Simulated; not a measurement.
**TiH+ (quintet): correlated methods under varied settings at distance Ti1–H2 = 4.226 Å**

Aim: run TiH+ (quintet) at one geometry under a spread of methods and options, and see what each costs and gives.

The runs use an electronic-structure code, Gaussian basis; the settings change from run to run.

49 further runs of the same task are left out: 22 for a known fault of the program, 18 that didn't finish, 9 set aside as unsound or not needed.

**1. The system**

The geometry derives from a PBE0/def2-TZVP stationary point (not a proven minimum). One bond is set to the value named and the two fragments are kept rigid.

2 atoms, charge 1, spin multiplicity 5.

Atoms are counted from 1 here; the program's logs count them from 0.

No contacts short enough for the rule that draws bonds.

**2. MP2 on UHF/6-31G***

File in.yaml:

```yaml
crystal:
  periodic: [false, false, false]
  atoms:
    - {symbol: Ti, position_ang: [0.000000, 0.000000, 0.000000]}
    - {symbol: H, position_ang: [0.000000, 0.000000, 4.226000]}
basis:
  gaussian: {orbitals: "6-31G*"}
total_charge: 1
magnetization: {spin_polarized: true, initial_magnetization: 4}
correlation: {method: mp2, electrons: valence}
output: {forces: true}
```

The run is started by

```sh
$ dft run in.yaml --threads 1 --pin off --events-out ev --progress --plain --max-ram 2393MiB
```

Standard output:

```text
Functional definition: HF
  name "HF"
  cite "Fock, Z. Phys. 61, 126 (1930) doi:10.1007/BF01340294"
  parent pbe
  exchange = exact_x
  correlation = 0
401 factors; integrals over basis functions are off by at most 3.4e-4 eV
mean field evaluation 1: about -23091.3724 eV, gradient 9.4e0 eV
mean field evaluation 2: about -23091.3805 eV, gradient 9.5e0 eV
mean field evaluation 4: about -23091.8324 eV, gradient 1.4e0 eV
mean field evaluation 8: about -23092.2851 eV, gradient 1.5e0 eV
mean field evaluation 16: about -23092.3794 eV, gradient 2.4e-6 eV
mean field evaluation 32: about -23092.3794 eV, gradient 3.4e-2 eV
mean field evaluation 64: about -23092.3794 eV, gradient 1.8e-6 eV
mean field evaluation 96: about -23092.0553 eV, gradient 2.1e-6 eV
mean field evaluation 128: about -23092.3794 eV, gradient 3.7e-3 eV
mean field evaluation 160: about -23092.3102 eV, gradient 4.5e0 eV
mean field evaluation 192: about -23092.3095 eV, gradient 4.5e0 eV
mean field evaluation 224: about -23091.6882 eV, gradient 5.6e0 eV
mean field evaluation 256: about -23092.3794 eV, gradient 1.6e-3 eV
mean field evaluation 288: about -23092.3813 eV, gradient 1.2e-1 eV
mean field evaluation 320: about -23092.3794 eV, gradient 9.4e-3 eV
mean field evaluation 352: about -23092.3607 eV, gradient 4.8e-1 eV
mean field evaluation 384: about -23092.3794 eV, gradient 7.0e-4 eV
mean field evaluation 416: about -23092.3794 eV, gradient 1.4e-5 eV
mean field -23092.37944542 eV, -848.6292920423 hartree, gradient 1.1e-10 eV, S^2 6.002161; 19 other end points of the search recorded, 0 dependent functions left out
5 core orbitals not correlated: weight in the atoms' cores, before any rotation towards them, 1.000 or more for the frozen orbitals, at most 0.000 for the correlated occupied ones
reference -23092.37944542 eV, -848.6292920423 hartree; 8, 4 occupied and 25, 29 virtual orbitals, 401 factors
second order -4.68472450 eV of doubles, -0.00000000 eV of singles
the calculation of the forces begins
Total energy: -23097.06416992 eV, -848.8014524923 hartree
Atom 0 at     0.000000     0.000000     0.000000 Å, force     0.000000    -0.000000    -0.008736 eV/Å
Atom 1 at     0.000000     0.000000     4.226000 Å, force     0.000000     0.000000     0.008736 eV/Å
Dipole moment:     0.000000    -0.000000    -0.157863 e Å
```

It took 4.8 s on 1 thread of Arm Neoverse V1, shared host.

From the report: ⟨S²⟩ of the determinant 6.002 (pure quintet: 6.00).

**3. CCSD(T) on ROHF/def2-TZVP**

File in.yaml:

```yaml
crystal:
  periodic: [false, false, false]
  atoms:
    - {symbol: Ti, position_ang: [0.000000, 0.000000, 0.000000]}
    - {symbol: H, position_ang: [0.000000, 0.000000, 4.226000]}
basis:
  gaussian: {orbitals: def2-TZVP}
total_charge: 1
magnetization: {spin_polarized: false, initial_magnetization: 4}
correlation: {method: ccsd_t, electrons: outside_noble_gas}
scf: {lower_state_search: off}
output: {forces: true}
```

The command is unchanged.

Standard output:

```text
Functional definition: HF
  name "HF"
  cite "Fock, Z. Phys. 61, 126 (1930) doi:10.1007/BF01340294"
  parent pbe
  exchange = exact_x
  correlation = 0
these checks for a lower state are left out or cut short: starts, cluster_reference, orbital_swaps, neighbouring_geometries, increment
450 factors; integrals over basis functions are off by at most 8.6e-4 eV
mean field evaluation 1: about -23092.4637 eV, gradient 1.7e1 eV
mean field evaluation 2: about -23092.4679 eV, gradient 1.7e1 eV
mean field evaluation 4: about -23093.6609 eV, gradient 1.7e0 eV
mean field evaluation 8: about -23093.6743 eV, gradient 1.0e-1 eV
mean field evaluation 16: about -23093.7519 eV, gradient 6.9e-1 eV
mean field -23093.98762214 eV, -848.6883914468 hartree, gradient 7.2e-10 eV, S^2 6.000000; 1 other end points of the search recorded, 0 dependent functions left out
9 core orbitals not correlated: weight in the atoms' cores, before any rotation towards them, 1.000 or more for the frozen orbitals, at most 0.000 for the correlated occupied ones
reference -23093.98762214 eV, -848.6883914468 hartree; 4, 0 occupied and 38, 42 virtual orbitals, 450 factors
second order -0.24057916 eV of doubles, -0.00000000 eV of singles
cycle   1  -0.29638215 eV  change   -5.6e-2 eV  update   1.5e-2
cycle   2  -0.31683132 eV  change   -2.0e-2 eV  update   5.5e-3
cycle   3  -0.31686634 eV  change   -3.5e-5 eV  update   1.5e-3
cycle   4  -0.31705424 eV  change   -1.9e-4 eV  update   6.0e-4
cycle   5  -0.31705257 eV  change    1.7e-6 eV  update   2.5e-4
cycle   6  -0.31707283 eV  change   -2.0e-5 eV  update   2.0e-4
cycle   7  -0.31705925 eV  change    1.4e-5 eV  update   1.8e-4
cycle   8  -0.31706899 eV  change   -9.7e-6 eV  update   1.3e-4
cycle   9  -0.31708635 eV  change   -1.7e-5 eV  update   5.3e-5
cycle  10  -0.31707905 eV  change    7.3e-6 eV  update   1.8e-5
cycle  11  -0.31707508 eV  change    4.0e-6 eV  update   1.4e-5
cycle  12  -0.31707986 eV  change   -4.8e-6 eV  update   8.4e-6
cycle  13  -0.31707981 eV  change    5.0e-8 eV  update   4.9e-6
cycle  14  -0.31707928 eV  change    5.3e-7 eV  update   2.8e-6
cycle  15  -0.31707963 eV  change   -3.5e-7 eV  update   1.7e-6
cycle  16  -0.31707983 eV  change   -1.9e-7 eV  update   1.2e-6
cycle  17  -0.31707958 eV  change    2.4e-7 eV  update   7.5e-7
cycle  18  -0.31707961 eV  change   -2.4e-8 eV  update   6.7e-7
cycle  19  -0.31707965 eV  change   -4.1e-8 eV  update   6.4e-7
cycle  20  -0.31707966 eV  change   -8.0e-9 eV  update   6.2e-7
cycle  21  -0.31707962 eV  change    3.7e-8 eV  update   5.9e-7
cycle  22  -0.31707960 eV  change    1.6e-8 eV  update   5.7e-7
cycle  23  -0.31707962 eV  change   -1.2e-8 eV  update   5.3e-7
cycle  24  -0.31707961 eV  change   5.1e-10 eV  update   4.8e-7
cycle  25  -0.31707957 eV  change    4.3e-8 eV  update   4.5e-7
cycle  26  -0.31707961 eV  change   -3.6e-8 eV  update   3.5e-7
cycle  27  -0.31707964 eV  change   -3.5e-8 eV  update   2.7e-7
cycle  28  -0.31707963 eV  change    8.5e-9 eV  update   2.3e-7
cycle  29  -0.31707962 eV  change    1.7e-8 eV  update   1.7e-7
cycle  30  -0.31707960 eV  change    1.9e-8 eV  update   1.2e-7
cycle  31  -0.31707963 eV  change   -3.1e-8 eV  update   6.8e-8
cycle  32  -0.31707963 eV  change   -5.8e-9 eV  update   3.2e-8
cycle  33  -0.31707963 eV  change    5.9e-9 eV  update   2.0e-8
cycle  34  -0.31707963 eV  change   1.1e-10 eV  update   1.2e-8
cycle  35  -0.31707963 eV  change  -2.3e-10 eV  update   8.6e-9
cycle  36  -0.31707963 eV  change  -1.7e-10 eV  update   6.4e-9
cycle  37  -0.31707963 eV  change   -1.1e-9 eV  update   5.3e-9
cycle  38  -0.31707963 eV  change  -4.6e-10 eV  update   4.6e-9
cycle  39  -0.31707963 eV  change    1.5e-9 eV  update   4.1e-9
cycle  40  -0.31707963 eV  change  -4.4e-10 eV  update   3.4e-9
cycle  41  -0.31707963 eV  change  -3.6e-10 eV  update   2.9e-9
cycle  42  -0.31707963 eV  change  -3.9e-10 eV  update   2.6e-9
cycle  43  -0.31707963 eV  change  -1.7e-10 eV  update   2.3e-9
cycle  44  -0.31707963 eV  change   1.9e-10 eV  update   2.2e-9
cycle  45  -0.31707963 eV  change  -9.5e-11 eV  update   1.9e-9
cycle  46  -0.31707963 eV  change  -5.5e-10 eV  update   1.3e-9
cycle  47  -0.31707963 eV  change  -1.9e-10 eV  update   2.0e-9
cycle   1  -0.31707962 eV  update   1.3e-8
cycle   2  -0.31707961 eV  change    5.7e-9 eV  update   4.6e-9
cycle   3  -0.31707961 eV  change   7.1e-10 eV  update   1.8e-9
cycle   4  -0.31707961 eV  change   9.4e-12 eV  update   1.1e-9
cycle   5  -0.31707961 eV  change  -1.4e-11 eV  update  6.5e-10
cycle   6  -0.31707961 eV  change  -9.2e-12 eV  update  5.5e-10
cycle   7  -0.31707961 eV  change   3.2e-12 eV  update  4.7e-10
perturbative correction -0.00104125 eV, -0.0000382652 hartree
the calculation of the forces begins
Total energy: -23094.30574300 eV, -848.7000821726 hartree
Atom 0 at     0.000000     0.000000     0.000000 Å, force    -0.000000     0.000000    -0.006731 eV/Å
Atom 1 at     0.000000     0.000000     4.226000 Å, force     0.000000    -0.000000     0.006731 eV/Å
Dipole moment:    -0.000000    -0.000000    -0.157422 e Å
Checks for a lower state left out: starts, cluster_reference, orbital_swaps, neighbouring_geometries, increment
```

It took 4.2 s on 1 thread of Arm Neoverse V1, shared host.

From the report: correlation -0.3181 eV; T1 0.005; largest double amplitude 0.02.

**4. NEVPT4(SD)(4,7)/6-31G***

File in.yaml:

```yaml
crystal:
  periodic: [false, false, false]
  atoms:
    - {symbol: Ti, position_ang: [0.000000, 0.000000, 0.000000]}
    - {symbol: H, position_ang: [0.000000, 0.000000, 4.226000]}
basis:
  gaussian: {orbitals: "6-31G*"}
total_charge: 1
magnetization: {spin_polarized: false, initial_magnetization: 4}
correlation: {method: fic_nevpt4_sd, electrons: outside_noble_gas, active_space: {window: {electrons: 4, orbitals: 7}}}
accuracy: high
```

Launched as before.

Standard output:

```text
Functional definition: HF
  name "HF"
  cite "Fock, Z. Phys. 61, 126 (1930) doi:10.1007/BF01340294"
  parent pbe
  exchange = exact_x
  correlation = 0
659 factors; integrals over basis functions are off by at most 3.6e-9 eV
mean field evaluation 1: about -23091.0120 eV, gradient 1.1e1 eV
mean field evaluation 2: about -23091.0314 eV, gradient 1.1e1 eV
mean field evaluation 4: about -23091.7463 eV, gradient 1.7e0 eV
mean field evaluation 8: about -23091.9586 eV, gradient 1.4e0 eV
mean field evaluation 16: about -23092.2745 eV, gradient 9.8e-1 eV
mean field evaluation 32: about -23092.2790 eV, gradient 5.5e-3 eV
mean field evaluation 64: about -23092.2790 eV, gradient 2.7e-3 eV
mean field evaluation 96: about -23092.2788 eV, gradient 1.9e-6 eV
mean field evaluation 128: about -23092.2788 eV, gradient 1.0e-2 eV
mean field evaluation 160: about -23092.2790 eV, gradient 8.7e-4 eV
mean field evaluation 192: about -23092.2771 eV, gradient 1.4e-1 eV
mean field evaluation 224: about -23092.2771 eV, gradient 1.3e-1 eV
mean field evaluation 256: about -23092.2670 eV, gradient 6.1e-1 eV
mean field evaluation 288: about -23092.2790 eV, gradient 6.0e-4 eV
mean field evaluation 320: about -23092.2789 eV, gradient 2.1e-3 eV
mean field evaluation 352: about -23092.2790 eV, gradient 3.4e-4 eV
mean field evaluation 384: about -23089.2163 eV, gradient 2.3e1 eV
mean field evaluation 416: about -23090.8939 eV, gradient 1.9e0 eV
mean field evaluation 448: about -23092.2790 eV, gradient 1.2e-8 eV
mean field evaluation 480: about -23092.2790 eV, gradient 9.3e-9 eV
mean field -23092.27902383 eV, -848.6256016170 hartree, gradient 2.3e-8 eV, S^2 6.000000; 19 other end points of the search recorded, 0 dependent functions left out
reference -23092.27895849 eV, -848.6255992155 hartree; 13, 9 occupied and 25, 29 virtual orbitals, 659 factors
state -23092.40653647 eV, -848.6302876200 hartree
state -23092.40653647 eV, -848.6302876200 hartree; corrected -23092.52985325 eV, -848.6348194280 hartree
Total energy: -23092.52985325 eV, -848.6348194280 hartree
```

Wall time 22 s (1 thread of Arm Neoverse V1, shared host).

From the report: 35 determinants; active occupations 1.00, 1.00, 1.00, 1.00, 0.00, 0.00, 0.00.

**5. CISD/cc-pVTZ**

File in.yaml:

```yaml
crystal:
  periodic: [false, false, false]
  atoms:
    - {symbol: Ti, position_ang: [0.000000, 0.000000, 0.000000]}
    - {symbol: H, position_ang: [0.000000, 0.000000, 4.226000]}
basis:
  gaussian: {orbitals: cc-pVTZ}
total_charge: 1
magnetization: {spin_polarized: false, initial_magnetization: 4}
correlation: {active_space: {ras: {orbitals: [0, 4, 69], electrons: 4, max_holes: 2, max_particles: 2}, fixed_orbitals: true}}
```

Launched as before.

Standard output:

```text
Functional definition: HF
  name "HF"
  cite "Fock, Z. Phys. 61, 126 (1930) doi:10.1007/BF01340294"
  parent pbe
  exchange = exact_x
  correlation = 0
543 factors; integrals over basis functions are off by at most 3.1e-4 eV
mean field evaluation 1: about -23092.8869 eV, gradient 1.8e1 eV
mean field evaluation 2: about -23092.8876 eV, gradient 1.8e1 eV
mean field evaluation 4: about -23094.1132 eV, gradient 1.8e0 eV
mean field evaluation 8: about -23094.1258 eV, gradient 1.3e-1 eV
mean field evaluation 16: about -23094.1262 eV, gradient 7.2e-3 eV
mean field evaluation 32: about -23094.4423 eV, gradient 2.5e-6 eV
mean field evaluation 64: about -23093.1973 eV, gradient 5.7e-1 eV
mean field evaluation 96: about -23093.2592 eV, gradient 7.9e0 eV
mean field evaluation 128: about -23094.4420 eV, gradient 1.4e-2 eV
mean field evaluation 160: about -23094.4420 eV, gradient 5.5e-3 eV
mean field evaluation 192: about -23094.4420 eV, gradient 1.5e-3 eV
mean field evaluation 224: about -23094.4422 eV, gradient 2.6e-3 eV
mean field evaluation 256: about -23094.4419 eV, gradient 1.7e-2 eV
mean field evaluation 288: about -23094.4422 eV, gradient 5.3e-2 eV
mean field evaluation 320: about -23094.4426 eV, gradient 1.1e-1 eV
mean field evaluation 352: about -23094.4420 eV, gradient 4.1e-2 eV
mean field evaluation 384: about -23094.4422 eV, gradient 1.3e-2 eV
mean field evaluation 416: about -23093.8889 eV, gradient 2.7e0 eV
mean field evaluation 448: about -23094.4419 eV, gradient 3.0e-2 eV
mean field evaluation 480: about -23094.4410 eV, gradient 1.5e-5 eV
mean field evaluation 512: about -23094.1262 eV, gradient 5.1e-3 eV
mean field -23094.44227329 eV, -848.7050995682 hartree, gradient 7.3e-10 eV, S^2 6.000000; 21 other end points of the search recorded, 0 dependent functions left out
reference -23094.44227329 eV, -848.7050995682 hartree; 13, 9 occupied and 69, 73 virtual orbitals, 543 factors
state -23094.83807548 eV, -848.7196450306 hartree
Total energy: -23094.83807548 eV, -848.7196450306 hartree
```

Run time: 29 s. Hardware: 1 thread of Arm Neoverse V1, shared host.

From the report: 7,196 determinants.

**6. NEVPT2(4,6)/def2-mTZVP**

File in.yaml:

```yaml
crystal:
  periodic: [false, false, false]
  atoms:
    - {symbol: Ti, position_ang: [0.000000, 0.000000, 0.000000]}
    - {symbol: H, position_ang: [0.000000, 0.000000, 4.226000]}
basis:
  gaussian: {orbitals: def2-mTZVP}
total_charge: 1
magnetization: {spin_polarized: false, initial_magnetization: 4}
correlation: {method: sc_nevpt2, electrons: valence, active_space: {window: {electrons: 4, orbitals: 6}}}
scf: {lower_state_search: off}
output: {forces: true}
```

Same command.

Standard output:

```text
Functional definition: HF
  name "HF"
  cite "Fock, Z. Phys. 61, 126 (1930) doi:10.1007/BF01340294"
  parent pbe
  exchange = exact_x
  correlation = 0
these checks for a lower state are left out or cut short: stability, starts, cluster_reference, orbital_swaps, neighbouring_geometries, increment
376 factors; integrals over basis functions are off by at most 1.2e-4 eV
mean field evaluation 1: about -23092.7664 eV, gradient 1.4e1 eV
mean field evaluation 2: about -23092.7809 eV, gradient 1.4e1 eV
mean field evaluation 4: about -23093.6286 eV, gradient 1.1e0 eV
mean field evaluation 8: about -23093.6388 eV, gradient 2.7e-1 eV
mean field -23093.64004876 eV, -848.6756183603 hartree, gradient 1.1e-6 eV, S^2 6.000000; 0 other end points of the search recorded, 0 dependent functions left out
reference -23093.64004876 eV, -848.6756183603 hartree; 13, 9 occupied and 23, 27 virtual orbitals, 376 factors
state -23093.95169516 eV, -848.6870711545 hartree
state -23093.95169516 eV, -848.6870711545 hartree; corrected -23098.61727775 eV, -848.8585281520 hartree
the calculation of the forces begins
Total energy: -23098.61727775 eV, -848.8585281520 hartree
Atom 0 at     0.000000     0.000000     0.000000 Å, force    -0.000000    -0.000000    -0.011411 eV/Å
Atom 1 at     0.000000     0.000000     4.226000 Å, force     0.000000     0.000000     0.011411 eV/Å
Dipole moment:     0.000000    -0.000000    -0.169955 e Å
Checks for a lower state left out: stability, starts, cluster_reference, orbital_swaps, neighbouring_geometries, increment
```

Wall time 1.4 s (1 thread of Arm Neoverse V1, shared host).

From the report: 7 determinants; active occupations 1.00, 1.00, 0.56, 0.56, 0.44, 0.44.

(Part 1 of 2 ends here.)
